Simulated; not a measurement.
# SiW3: symmetry broken, then relaxed and further scans

This session takes SiW3 and sets out to break the symmetry and see whether a relaxation comes back.

Computed with an electronic-structure code (DFT PBEsol, scalar-relativistic, plane waves, PAW, unless a step's input says otherwise).

1 further run of the same task is left out (set aside as unsound or not needed).

## (1) The structure to begin with

Symmetry: Im-3m, No. 229, cubic system. Conventional cell: a = 5.154 Å, b = 5.154 Å, c = 5.154 Å, α = 90.00°, β = 90.00°, γ = 90.00°. Around Si (site symmetry m-3m) lie 6 W at 2.58 Å. W (site symmetry 4/mmm) has 2 Si at 2.58 Å and 4 W at 2.58 Å in its first shell of neighbours.

Coordinates:

```cif
data_structure
_symmetry_space_group_name_H-M 'Im-3m'
_symmetry_Int_Tables_number 229
_cell_length_a 5.1544
_cell_length_b 5.1544
_cell_length_c 5.1544
_cell_angle_alpha 90.000
_cell_angle_beta 90.000
_cell_angle_gamma 90.000
_cell_volume 136.94
loop_
_atom_site_label
_atom_site_type_symbol
_atom_site_symmetry_multiplicity
_atom_site_Wyckoff_symbol
_atom_site_fract_x
_atom_site_fract_y
_atom_site_fract_z
_atom_site_occupancy
Si1 Si 2 a 0.00000 0.00000 0.00000 1
W1 W 6 b 0.00000 0.00000 0.50000 1
```

It goes back to an entry of the Materials Project, which need not be the stable form.

It is the result of an earlier relaxation at this level (volume 17.12 Å³/atom; gap on the mesh: none (metal)).

## (2) Zero of the scan

input.yaml reads:

```yaml
crystal:
  lattice:
    - [-2.5771952862, 2.5771952862, 2.5771952862]
    - [2.5771952862, -2.5771952862, 2.5771952862]
    - [2.5771952862, 2.5771952862, -2.5771952862]
  atoms:
    - { symbol: Si, position: [0.0, 0.0, 0.0] }
    - { symbol: W, position: [0.5, 0.5, 0.0] }
    - { symbol: W, position: [0.5, 0.0, 0.5] }
    - { symbol: W, position: [0.0, 0.5, 0.5] }
basis:
  ecutwfc: 420
kpoints:
  mp_grid: { grid: [10, 10, 10] }
hamiltonian:
  xc: pbesol
scf:
  occupations: { method: gaussian, width: 0.15 }
output:
  forces: true
  stress: true
  eigenvalues: true
```

On the command line:

```bash
$ dft run input.yaml --threads 2 --pin off --max-ram 5120MiB --backend cpu --events-out ev --progress --plain --runs-dir out
```

The log of the run, shortened:

```text
Warning: RAYON_NUM_THREADS=2 ignored (pool sized by the plan → 2); use --threads N
[...]
Pseudopotentials: kind: paw
Pseudopotential: Si, paw, valence charge 4, recommended cutoff 420 eV (normal), Si.paw
Pseudopotential: W, paw, valence charge 14, recommended cutoff 420 eV (normal), W.paw
Functional definition: PBEsol
[...]
Crystal: 4 atoms, lattice volume = 68.470 Å³
Basis set: ecut = 420 eV, 1409 PW (Γ), exchange–correlation on 60×60×60 points (8 copies of the dense FFT grid, shifted against one another)
Bands: 28, of which v1, the nominal top of the filled ones, is band 23 counted from 1 (22 counted from 0)
Symmetry: 48 space group operations
Space group: Im-3m (ITA 229), of the structure as read, at distance tolerance 4.1e-5 Å
k-points: 47 of 1000
[...]
SCF iter   1: F=—  HF=-31385.752146 eV  |F-HF|=—  |Δ(HF+E_count)|=         —  Δρ=5.57e-3  dr2=1.30e-2  ethr=1.77e-3  ⟨swp⟩=5.0  Hψ=5540  notcnv=0
[...]
SCF iter   6: F=-31385.749524 eV  HF=-31385.749524 eV  |F-HF|=1.35e-10  |Δ(HF+E_count)|=   1.10e-9  Δρ=8.11e-7  dr2=2.92e-10  ethr=3.83e-11  ⟨swp⟩=3.1  Hψ=4470  notcnv=0
[...]
SCF converged after 6 iterations
Free energy (F): -31385.749524 eV
[...]
E sigma→0 (E₀):  -31385.722380 eV
Entropy (-TS):   -0.054288 eV (-13.572 meV/atom)
Fermi energy:    17.221424 eV
[...]
--- Forces (eV/Å), atoms counted from 1 ---
  atom   1  Si    -0.00000000     0.00000000    -0.00000000
  atom   2  W      0.00000000    -0.00000000     0.00000000
  atom   3  W      0.00000000     0.00000000    -0.00000000
  atom   4  W      0.00000000    -0.00000000     0.00000000
[...]
--- Stress (GPa, compression-positive) ---
        0.226147       0.000000       0.000000
       -0.000000       0.226147      -0.000000
        0.000000      -0.000000       0.226147
  P = ⅓ Tr σ = 0.2261 GPa (2.261 kbar)
--- Band table (eV; the first three rows and the last of 47) ---
[...]
```

It took 1.5 s on 2 threads of Intel Xeon 6975P-C (Granite Rapids), shared host; peak memory 0.42 GiB.

Reference values: F = -31385.7495 eV; pressure 0.23 GPa; largest force 0.000 eV/Å; gap on the mesh none (metal).

## (3) The disturbance

Atom 1 moved 0.15 Å. Displacements in the unstrained cell, with the mean shift removed:

```tsv
atom	ux (Å)	uy (Å)	uz (Å)
Si1	-0.013	-0.059	-0.095
W2	0.004	0.020	0.032
W3	0.004	0.020	0.032
W4	0.004	0.020	0.032
```

## (4) Single point of the disturbed structure

input.yaml: that of step 2 with these lines changed.

```diff
@@ -6,6 +6,6 @@
   atoms:
-    - { symbol: Si, position: [0.0, 0.0, 0.0] }
-    - { symbol: W, position: [0.5, 0.5, 0.0] }
-    - { symbol: W, position: [0.5, 0.0, 0.5] }
-    - { symbol: W, position: [0.0, 0.5, 0.5] }
+    - { symbol: Si, position: [-0.0298715384, -0.0209670371, -0.0141245197] }
+    - { symbol: W, position: [0.5099571795, 0.5069890124, 0.0047081732] }
+    - { symbol: W, position: [0.5099571795, 0.0069890124, 0.5047081732] }
+    - { symbol: W, position: [0.0099571795, 0.5069890124, 0.5047081732] }
 basis:
```

On the command line:

```bash
$ dft run input.yaml --threads 2 --pin off --max-ram 5120MiB --backend cpu --events-out ev --progress --plain --runs-dir out
```

The log of the run, shortened:

```text
Warning: RAYON_NUM_THREADS=2 ignored (pool sized by the plan → 2); use --threads N
[...]
[... 4 set-up lines as earlier in the session ...]
[...]
Crystal: 4 atoms, lattice volume = 68.470 Å³
Basis set: ecut = 420 eV, 1409 PW (Γ), exchange–correlation on 60×60×60 points (8 copies of the dense FFT grid, shifted against one another)
Bands: 28, of which v1, the nominal top of the filled ones, is band 23 counted from 1 (22 counted from 0)
Symmetry: 1 space group operations
Space group: P1 (ITA 1), of the structure as read, at distance tolerance 4.1e-5 Å
k-points: 504 of 1000 (time reversal used)
[...]
SCF iter   1: F=—  HF=-31385.685582 eV  |F-HF|=—  |Δ(HF+E_count)|=         —  Δρ=5.54e-3  dr2=1.29e-2  ethr=1.77e-3  ⟨swp⟩=5.0  Hψ=60081  notcnv=0
[...]
SCF iter   6: F=-31385.682979 eV  HF=-31385.682979 eV  |F-HF|=1.24e-10  |Δ(HF+E_count)|=   2.16e-9  Δρ=9.71e-7  dr2=5.17e-10  ethr=5.32e-11  ⟨swp⟩=2.9  Hψ=47882  notcnv=0
[...]
SCF converged after 6 iterations
Free energy (F): -31385.682979 eV
[...]
E sigma→0 (E₀):  -31385.655772 eV
Entropy (-TS):   -0.054412 eV (-13.603 meV/atom)
Fermi energy:    17.211087 eV
[...]
--- Forces (eV/Å), atoms counted from 1 ---
  atom   1  Si     0.09679668     0.45137428     0.78440827
  atom   2  W      0.03167164     0.13710532    -1.19812618
  atom   3  W      0.03119433    -0.72219194     0.20789581
  atom   4  W     -0.15966307     0.13371063     0.20582025
[...]
--- Stress (GPa, compression-positive) ---
        0.148845      -0.088127      -0.145500
       -0.088127       0.900696      -0.654876
       -0.145500      -0.654876       2.147191
  P = ⅓ Tr σ = 1.0656 GPa (10.656 kbar)
--- Band table (eV; the first three rows and the last of 504) ---
[...]
```

It took 20 s on 2 threads of Intel Xeon 6975P-C (Granite Rapids), shared host; peak memory 1.1 GiB.

## (5) Relaxing from there

input.yaml: that of step 4 with these lines changed.

```diff
@@ -22 +22,5 @@
   eigenvalues: true
+relax:
+  adjacent_minimum: "off"
+  f_tol: 0.01
+  max_steps: 80
```

On the command line:

```bash
$ dft run input.yaml --threads 2 --pin off --max-ram 5120MiB --backend cpu --events-out ev --progress --plain --runs-dir out
```

The log of the run, shortened:

```text
Warning: output.stress: scf.convergence.dr2_threshold = 1e-7 eV (the SCF's general default) is looser than the 4e-10 eV advised for a printed stress (1e-10 eV for each atom of the cell: 4). What an SCF threshold leaves in a stress goes as its square root, and in the free energy as the [...]
Warning: RAYON_NUM_THREADS=2 ignored (pool sized by the plan → 2); use --threads N
[...]
[... 4 set-up lines as earlier in the session ...]
[...]
Crystal: 4 atoms, lattice volume = 68.470 Å³
Basis set: ecut = 420 eV, 1409 PW (Γ), exchange–correlation on 60×60×60 points (8 copies of the dense FFT grid, shifted against one another)
Bands: 28, of which v1, the nominal top of the filled ones, is band 23 counted from 1 (22 counted from 0)
[... 2 set-up lines as earlier in the session ...]
[...]
E sigma→0 (E₀):  -31389.104186 eV
Entropy (-TS):   -0.034969 eV (-8.742 meV/atom)
Fermi energy:    17.289410 eV
[...]
--- Forces (eV/Å), atoms counted from 1 ---
  atom   1  Si    -0.00000594     0.00078942     0.00041347
  atom   2  W     -0.00014974    -0.00022192    -0.00038364
  atom   3  W      0.00015515    -0.00038237    -0.00010489
  atom   4  W      0.00000214    -0.00018793     0.00007521
[...]
--- Stress (GPa, compression-positive) ---
      -26.265240      -0.000001      -0.000683
       -0.000001     -26.264703      -0.000875
       -0.000683      -0.000875      -6.461336
  P = ⅓ Tr σ = -19.6638 GPa (-196.638 kbar)
--- Band table (eV; the first three rows and the last of 504) ---
[...]
--- Relaxed structure (9 steps of the walk, 9 accepted, 0 SCFs on fresh bases) ---
  F+E_penalty+E_count = -31389.12167025 eV   max|allowed force component| = 7.901e-4 eV/Å
  atoms:
    - { symbol: Si, position: [-0.12515972916534418, -0.1250066813021995, -0.00015696884866588608] }
    - { symbol: W, position: [0.3750674339890881, 0.3750078261794143, 7.078878838142881e-5] }
    - { symbol: W, position: [0.625054501608921, 0.12499520792990443, 0.5000446387212888] }
    - { symbol: W, position: [0.12503779366733517, 0.6250036472928809, 0.5000415412389958] }
```

Wall time 3.3 min (2 threads of Intel Xeon 6975P-C (Granite Rapids), shared host); peak memory 1.1 GiB.

The steps of the relaxation:

| step | E - E(step 1) (eV/cell) | largest force component (eV/Å) |
| --- | --- | --- |
| 1 | 0.0000 | 1.1981 |
| 2 | -0.3575 | 1.9723 |
| 3 | -1.6267 | 1.9904 |
| 4 | -2.7371 | 1.1940 |
| 5 | -3.3035 | 0.5250 |
| 6 | -3.4301 | 0.2609 |
| 7 | -3.4386 | 0.0214 |
| 8 | -3.4386 | 0.0214 |
| 9 | -3.4387 | 0.0008 |

Step 1 is the start.

## (6) The disturbance

All atoms moved at random, sigma 0.15 Å a component, cell strained at random, sigma 0.01. Displacements in the unstrained cell, with the mean shift removed:

```tsv
atom	ux (Å)	uy (Å)	uz (Å)
Si1	0.039	-0.179	-0.193
W2	-0.196	0.073	0.094
W3	0.107	0.141	-0.224
W4	0.050	-0.035	0.322
```

Strain (xx, yy, zz, yz, xz, xy; engineering shear): (-0.0134, -0.0118, -0.0092, -0.0103, 0.0013, -0.0115).

## (7) Single point of the disturbed structure

input.yaml reads:

```yaml
crystal:
  lattice:
    - [-2.5558122643, 2.5484329058, 2.5386002707]
    - [2.5592396389, -2.5748741764, 2.5684689159]
    - [2.5261980844, 2.5452599966, -2.5650415413]
  atoms:
    - { symbol: Si, position: [-0.072140437, -0.0297886532, -0.0270570686] }
    - { symbol: W, position: [0.5325132608, 0.4802024498, -0.0238819859] }
    - { symbol: W, position: [0.4839513547, -0.0226017704, 0.5481206057] }
    - { symbol: W, position: [0.0556758215, 0.5721879739, 0.5028184488] }
basis:
  ecutwfc: 420
kpoints:
  mp_grid: { grid: [10, 10, 10] }
hamiltonian:
  xc: pbesol
scf:
  occupations: { method: gaussian, width: 0.15 }
output:
  forces: true
  stress: true
  eigenvalues: true
```

On the command line:

```bash
$ dft run input.yaml --threads 2 --pin off --max-ram 5120MiB --backend cpu --events-out ev --progress --plain --runs-dir out
```

The log of the run, shortened:

```text
Warning: RAYON_NUM_THREADS=2 ignored (pool sized by the plan → 2); use --threads N
[...]
[... 4 set-up lines as earlier in the session ...]
[...]
Crystal: 4 atoms, lattice volume = 66.142 Å³
Basis set: ecut = 420 eV, 1279 PW (Γ), exchange–correlation on 60×60×60 points (8 copies of the dense FFT grid, shifted against one another)
Bands: 28, of which v1, the nominal top of the filled ones, is band 23 counted from 1 (22 counted from 0)
[... 1 set-up line as earlier in the session ...]
Space group: P1 (ITA 1), of the structure as read, at distance tolerance 4.0e-5 Å
k-points: 504 of 1000 (time reversal used)
[...]
SCF iter   1: F=—  HF=-31381.935156 eV  |F-HF|=—  |Δ(HF+E_count)|=         —  Δρ=1.32e-2  dr2=1.59e-1  ethr=1.77e-3  ⟨swp⟩=5.1  Hψ=59119  notcnv=0
[...]
SCF iter   6: F=-31381.904202 eV  HF=-31381.904202 eV  |F-HF|=1.41e-8  |Δ(HF+E_count)|=   7.76e-8  Δρ=8.23e-6  dr2=4.70e-8  ethr=2.17e-10  ⟨swp⟩=7.5  Hψ=65539  notcnv=0
[...]
SCF converged after 6 iterations
Free energy (F): -31381.904202 eV
[...]
E sigma→0 (E₀):  -31381.882146 eV
Entropy (-TS):   -0.044112 eV (-11.028 meV/atom)
Fermi energy:    17.886612 eV
[...]
--- Forces (eV/Å), atoms counted from 1 ---
  atom   1  Si     0.00075444     4.18389551     2.67930272
  atom   2  W      4.18939854    -1.58401241    -2.39602264
  atom   3  W     -4.55364165    -2.39730024    12.83059340
  atom   4  W      0.36347404    -0.20260993   -13.11385326
[...]
--- Stress (GPa, compression-positive) ---
       24.998440      -5.174853       4.574243
       -5.174852      32.887368       5.107679
        4.574241       5.107679      71.252849
  P = ⅓ Tr σ = 43.0462 GPa (430.462 kbar)
--- Band table (eV; the first three rows and the last of 504) ---
[...]
```

It took 17 s on 2 threads of Intel Xeon 6975P-C (Granite Rapids), shared host; peak memory 1 GiB.

(Continued in part 2 of 2.)
